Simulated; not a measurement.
# BiTe: from a first cell to all-electron results, part 2 of 2

Aim: relax BiTe, then solve it with and without frozen cores. Methods of the runs shown: PAW and LAPW. Its runs: cell and atoms relaxed (PAW); the reference run (LAPW and PAW).

DFT PBE; a database cell (COD). The steps go on from the part before.

**3. The relaxed cell, LAPW**

input.yaml

```yaml
crystal:
  lattice:
    - [0.0, 3.2514079759, 3.2514079759]
    - [3.2514079759, 0.0, 3.2514079759]
    - [3.2514079759, 3.2514079759, 0.0]
  atoms:
    - { symbol: Bi, position: [0.0, 0.0, 0.0] }
    - { symbol: Te, position: [0.5, 0.5, 0.5] }
kpoints:
  mp_grid: { grid: [11, 11, 11] }
  band_path:
    path:
      - [0.0, 0.0, 0.0]
      - [0.5, 0.0, 0.5]
      - [0.625, 0.25, 0.625]
      - [0.375, 0.375, 0.75]
      - [0.0, 0.0, 0.0]
      - [0.5, 0.5, 0.5]
      - [0.5, 0.25, 0.75]
      - [0.5, 0.0, 0.5]
    npoints: 14
scf:
  occupations: { method: fermi_dirac, width: 0.05 }
hamiltonian:
  xc: pbe
  pseudopotentials: { kind: all_electron, lapw: { basis_error: 0.0005 } }
output:
  forces: true
  stress: true
  eigenvalues: true
  populations: true
```

Started as:

```sh
$ dft run input.yaml --threads 1 --pin off --max-ram 2048MiB --backend cpu --events-out ev --progress --plain --runs-dir out
```

The program printed:

```text
Bi: projections on atomic orbitals take those of the free atom 1s2 2s2 2p6 3s2 3p6 3d10 4s2 4p6 4d10 4f14 5s2 5p6 5d10 6s2 6p3, of charge +0.00 (hamiltonian.pseudopotentials.projection_atoms)
Te: projections on atomic orbitals take those of the free atom 1s2 2s2 2p6 3s2 3p6 3d10 4s2 4p6 4d10 5s2 5p4, of charge +0.00 (hamiltonian.pseudopotentials.projection_atoms)
LAPW: plane waves up to 7.047 Å⁻¹, error target 5.0e-4 eV per atom; small_component_spin mean_spin; Te in spheres of 1.594 Å, 24 of its electrons in bands, Dirac shells []; Bi in spheres of 1.657 Å, 37 of its electrons in bands, Dirac shells []
Engine: dft
Pseudopotentials: kind: all_electron
Pseudopotential: Bi, LAPW, valence charge 37, Koelling and Harmon's equation, gaussian nucleus
Pseudopotential: Te, LAPW, valence charge 24, Koelling and Harmon's equation, gaussian nucleus
Functional definition: PBE
  parameter kappa = 0.804
  parameter beta = 0.06672455060314922
  exchange = pbe_x(kappa = kappa, mu = beta*pi^2/3)
  correlation = pbe_c(beta = beta)
Crystal: 2 atoms, lattice volume = 68.746 Å³
Basis set: ecut = 189.20437973726786 eV, 411 PW (Γ), exchange–correlation at level 2
Bands: 37, of which v1, the nominal top of the filled ones, is band 31 counted from 1 (30 counted from 0)
Symmetry: 48 space group operations
Space group: Fm-3m (ITA 225), of the structure as read, at distance tolerance 4.1e-5 Å
k-points: 56 of 1331
Non-local potential: Bi, projectors of the file, none
Non-local potential: Te, projectors of the file, none
Initial density: superposition of atomic densities (chi_scale 0.1, normalization cell, long waves kept (reshape's long-wave potential 0.00 eV rms))
Initial wavefunctions: plane waves of lowest kinetic energy (no species holds an atomic orbital)
Functional: x = pbe(κ = 0.804, μ = 0.2195149727645171), c = pbe(β = 0.06672455060314922)
iter 1 solved again at ethr=2.19e-4 eV; its pass at ethr=1.00e-1 eV (dr2=1.34e-1 eV) is discarded
SCF iter   1: F=—  HF=-770590.521144 eV  |F-HF|=—  |Δ(HF+E_count)|=         —  Δρ=9.81e-3  dr2=1.34e-1  ethr=2.19e-4  ⟨swp⟩=2.9  Hψ=13041  notcnv=0
preconditioner: auto → LDOS  [metal: Δε(μ)=0.057 eV  Ē_g=10.877 eV  σ=0.050 eV  W_gap=0.26  n_scr=14 (ndim 8)  ℏωp=14.9 eV  f_vac=0.112  D(μ)=1.61/eV (n_scr^D=14)  β→1.0]
iter 2 solved again at ethr=5.65e-6 eV; its pass at ethr=2.19e-4 eV (dr2=3.45e-3 eV) is discarded
SCF iter   2: F=—  HF=-770590.493418 eV  |F-HF|=—  |Δ(HF+E_count)|=   2.77e-2  Δρ=1.97e-3  dr2=3.44e-3  ethr=5.65e-6  ⟨swp⟩=2.0  Hψ=10680  notcnv=0
SCF iter   3: F=—  HF=-770590.497553 eV  |F-HF|=—  |Δ(HF+E_count)|=   4.14e-3  Δρ=2.58e-4  dr2=4.96e-5  ethr=5.64e-6  ⟨swp⟩=3.0  Hψ=6304  notcnv=0
SCF iter   4: F=—  HF=-770590.494837 eV  |F-HF|=—  |Δ(HF+E_count)|=   2.72e-3  Δρ=2.20e-4  dr2=2.15e-5  ethr=8.14e-8  ⟨swp⟩=3.0  Hψ=6681  notcnv=0
SCF iter   5: F=—  HF=-770590.494876 eV  |F-HF|=—  |Δ(HF+E_count)|=   3.83e-5  Δρ=5.68e-5  dr2=1.80e-6  ethr=3.52e-8  ⟨swp⟩=3.0  Hψ=6408  notcnv=0
SCF iter   6: F=—  HF=-770590.494876 eV  |F-HF|=—  |Δ(HF+E_count)|=   2.97e-7  Δρ=1.29e-5  dr2=1.11e-7  ethr=2.94e-9  ⟨swp⟩=3.0  Hψ=6408  notcnv=0
SCF iter   7: F=-770590.494876 eV  HF=-770590.494876 eV  |F-HF|=2.33e-8  |Δ(HF+E_count)|=   8.44e-8  Δρ=4.52e-6  dr2=1.28e-8  ethr=1.82e-10  ⟨swp⟩=3.0  Hψ=6370  notcnv=0
SCF 1 converged in 7 iterations: F = -770590.494876 eV  dr2 = 1.28e-8
NSCF: frozen V_eff on 99 k-points
SCF converged after 7 iterations
Free energy (F): -770590.494876 eV
Harris-Foulkes:  -770590.494876 eV  (|F-HF|=2.33e-8)
Internal energy: -770590.482667 eV  (E = F + TS)
E sigma→0 (E₀):  -770590.488772 eV
Entropy (-TS):   -0.012209 eV (-6.105 meV/atom)
Fermi energy:    12.433869 eV
--- Per-component energies (eV) ---
  E_band       = -3826.711318
  E_kinetic    = 873289.582394
  E_xc         = -15596.228691
  E_electrostatic = -1628283.836371  (all electrons and nuclei)
  E_smearing   = -0.012209  (= −TS)
  E_closure    = 0.000000  (closes the sum)
  E_atoms      = -770583.342690  (free atoms, spherical and without spin; not in F)
  Σ components = -770590.494876   (vs F -770590.494876, Δ=0.00e0)
  Basis errors (estimates in eV, not in F): energy 1.8e-4 per atom: plane waves 1.7e-4 (8.9e-5 summed), levels above the bands 3.0e-60, relativity 7.4e-9, radial functions 8.9e-6, core shells 2.6e-9; eigenvalues (radial functions only) 1.3e-6; not estimated: angular momenta, meshes, grids; target (lapw.basis_error) 5.0e-4; muffin-tin radii Te 1.594 Å, Bi 1.657 Å
--- Forces (eV/Å), atoms counted from 1 ---
  atom   1  Bi     0.00000000    -0.00000000    -0.00000000
  atom   2  Te    -0.00000000     0.00000000     0.00000000
  max |Σ_I F_I| component: 1.64e-30 eV/Å
--- Stress (GPa, compression-positive) ---
        0.003440       0.000000       0.000000
        0.000000       0.003440       0.000000
        0.000000       0.000000       0.003440
  P = ⅓ Tr σ = 0.0034 GPa (0.034 kbar)
--- Band table (eV; the first three rows and the last of 56) ---
  k-point 0: bands = ["-147.4372", "-141.0847", "-136.2159", "-136.2145", "-136.2145", "-136.2145", "-136.2133", "-136.2133", "-136.2133", "-97.4748", "-97.4748", "-97.4748", "-79.3394", "-79.3394", "-79.3394", "-24.7994", "-24.7994", "-24.7986", "-24.7986", "-24.7986", "-10.7037", "-10.7037", "-10.7014", "-10.7014", "-10.7014", "-0.9676", "4.2734", "9.9414", "9.9414", "9.9414", "14.5709", "14.5709", "14.5709", "17.1611", "17.1611", "17.1611", "18.5000"]
  k-point 1: bands = ["-147.4372", "-141.0847", "-136.2159", "-136.2145", "-136.2145", "-136.2145", "-136.2133", "-136.2133", "-136.2133", "-97.4748", "-97.4748", "-97.4748", "-79.3394", "-79.3394", "-79.3394", "-24.7994", "-24.7994", "-24.7986", "-24.7986", "-24.7986", "-10.7040", "-10.7040", "-10.7013", "-10.7010", "-10.7010", "-0.8952", "4.0954", "9.9651", "9.9651", "10.0134", "14.2133", "14.2806", "14.2806", "17.0484", "17.3092", "17.3092", "19.0032"]
  k-point 2: bands = ["-147.4372", "-141.0847", "-136.2159", "-136.2145", "-136.2145", "-136.2145", "-136.2133", "-136.2133", "-136.2133", "-97.4748", "-97.4748", "-97.4748", "-79.3394", "-79.3394", "-79.3394", "-24.7994", "-24.7994", "-24.7985", "-24.7985", "-24.7985", "-10.7050", "-10.7050", "-10.7009", "-10.6997", "-10.6997", "-0.6796", "3.6163", "10.0401", "10.0401", "10.1885", "13.4833", "13.6356", "13.6356", "17.0569", "17.7379", "17.7379", "20.1585"]
  k-point 55: bands = ["-147.4372", "-141.0847", "-136.2159", "-136.2145", "-136.2145", "-136.2145", "-136.2133", "-136.2133", "-136.2133", "-97.4748", "-97.4748", "-97.4748", "-79.3394", "-79.3394", "-79.3394", "-24.7995", "-24.7991", "-24.7984", "-24.7982", "-24.7978", "-10.7128", "-10.7040", "-10.6991", "-10.6975", "-10.6921", "1.2429", "1.6272", "7.4844", "7.7978", "10.7192", "12.3514", "15.9940", "16.4367", "17.2539", "17.9878", "21.9522", "22.3127"]
--- Löwdin populations: 2 sites ---
  site symbol       q [e]
     0     Bi     82.8765
     1     Te     52.0609
  spilling = 0.000463 (of n_electrons = 135.000000)
```

Wall time 37 s (1 thread of AMD EPYC 7R43 (Zen 3), shared host); peak memory 0.46 GiB.

In short: pressure 0.00 GPa; no gap.

At the corners of the path (eV, zero at the Fermi level):

```tsv
point	band 27	band 28	band 29	band 30	band 31	band 32	band 33
Γ	-8.16	-2.49	-2.49	-2.49	2.14	2.14	2.14
X	-9.92	-5.54	-3.93	-3.93	2.32	3.53	3.53
U	-10.63	-5.18	-3.44	-3.38	1.96	1.96	3.87
K	-10.63	-5.18	-3.44	-3.38	1.96	1.96	3.87
Γ	-8.16	-2.49	-2.49	-2.49	2.14	2.14	2.14
L	-11.17	-1.88	-1.88	-1.58	-0.79	-0.58	-0.58
W	-10.81	-4.87	-4.87	-1.55	-0.23	3.90	3.90
X	-9.92	-5.54	-3.93	-3.93	2.32	3.53	3.53
```

**4. The relaxed cell, PAW**

input.yaml

```yaml
crystal:
  lattice:
    - [0.0, 3.2514079759, 3.2514079759]
    - [3.2514079759, 0.0, 3.2514079759]
    - [3.2514079759, 3.2514079759, 0.0]
  atoms:
    - { symbol: Bi, position: [0.0, 0.0, 0.0] }
    - { symbol: Te, position: [0.5, 0.5, 0.5] }
kpoints:
  mp_grid: { grid: [11, 11, 11] }
scf:
  occupations: { method: fermi_dirac, width: 0.05 }
hamiltonian:
  xc: pbe
  pseudopotentials: { kind: paw }
output:
  forces: true
  stress: true
  eigenvalues: true
  populations: true
```

Started as:

```sh
$ dft run input.yaml --threads 1 --pin off --max-ram 2048MiB --backend cpu --events-out ev --progress --plain --runs-dir out
```

The program printed, cut to the lines that bear on the results:

```text
[...]
[... 4 set-up lines as earlier in the session ...]
[...]
Crystal: 2 atoms, lattice volume = 68.746 Å³
Basis set: ecut = 420 eV, 1363 PW (Γ), exchange–correlation on 64×64×64 points (8 copies of the dense FFT grid, shifted against one another)
Bands: 20, of which v1, the nominal top of the filled ones, is band 16 counted from 1 (15 counted from 0)
[... 2 set-up lines as earlier in the session ...]
k-points: 56 of 1331
[...]
SCF iter   1: F=—  HF=-19376.659994 eV  |F-HF|=—  |Δ(HF+E_count)|=         —  Δρ=1.00e-3  dr2=1.33e-3  ethr=1.77e-3  ⟨swp⟩=6.5  Hψ=5838  notcnv=0
[...]
SCF converged after 6 iterations
Free energy (F): -19376.658429 eV
[...]
E sigma→0 (E₀):  -19376.652323 eV
Entropy (-TS):   -0.012212 eV (-6.106 meV/atom)
Fermi energy:    9.578431 eV
[...]
--- Forces (eV/Å), atoms counted from 1 ---
  atom   1  Bi    -0.00000000     0.00000000     0.00000000
  atom   2  Te     0.00000000    -0.00000000    -0.00000000
[...]
--- Stress (GPa, compression-positive) ---
       -0.009700       0.000000      -0.000000
        0.000000      -0.009700       0.000000
       -0.000000       0.000000      -0.009700
  P = ⅓ Tr σ = -0.0097 GPa (-0.097 kbar)
--- Band table (eV; the first three rows and the last of 56) ---
  k-point 0: bands = ["-27.6549", "-27.6549", "-27.6541", "-27.6541", "-27.6541", "-13.5575", "-13.5575", "-13.5553", "-13.5553", "-13.5553", "-3.8233", "1.4173", "7.0858", "7.0858", "7.0858", "11.7152", "11.7152", "11.7152", "14.3058", "14.3058"]
[...]
--- Löwdin populations: 2 sites ---
  site symbol       q [e]
     0     Bi     14.8751
     1     Te     16.0584
  spilling = 0.002144 (of n_electrons = 31.000000)
```

Run time: 5.2 s. Hardware: 1 thread of AMD EPYC 7R43 (Zen 3), shared host; peak memory 0.44 GiB.

In short: pressure -0.01 GPa; no gap.

**5. The series in one table**

| run | pressure (GPa) | SCF cycles, by the record's count |
| --- | --- | --- |
| Relaxed cell, LAPW | 0.00 | 7 |
| Relaxed cell, PAW | -0.01 | 6 |

**6. Outcome**

The summary covers parts 1 to 2.

| quantity | value |
| --- | --- |
| volume, relaxed (PAW) | 34.373 Å³/atom, Fm-3m |
| gap (LAPW) | none |

In words: Relaxing changes the volume by +1.5 %, to 34.37 Å³/atom. With 61 electrons in the bands of a cell, and no spin, a band must be partly filled: it is a metal at this level. PAW lies -0.01 GPa from LAPW in pressure. Spin-orbit coupling is left out, though the cell holds Bi; in elements this heavy it can shift bands and gaps by tenths of an eV.
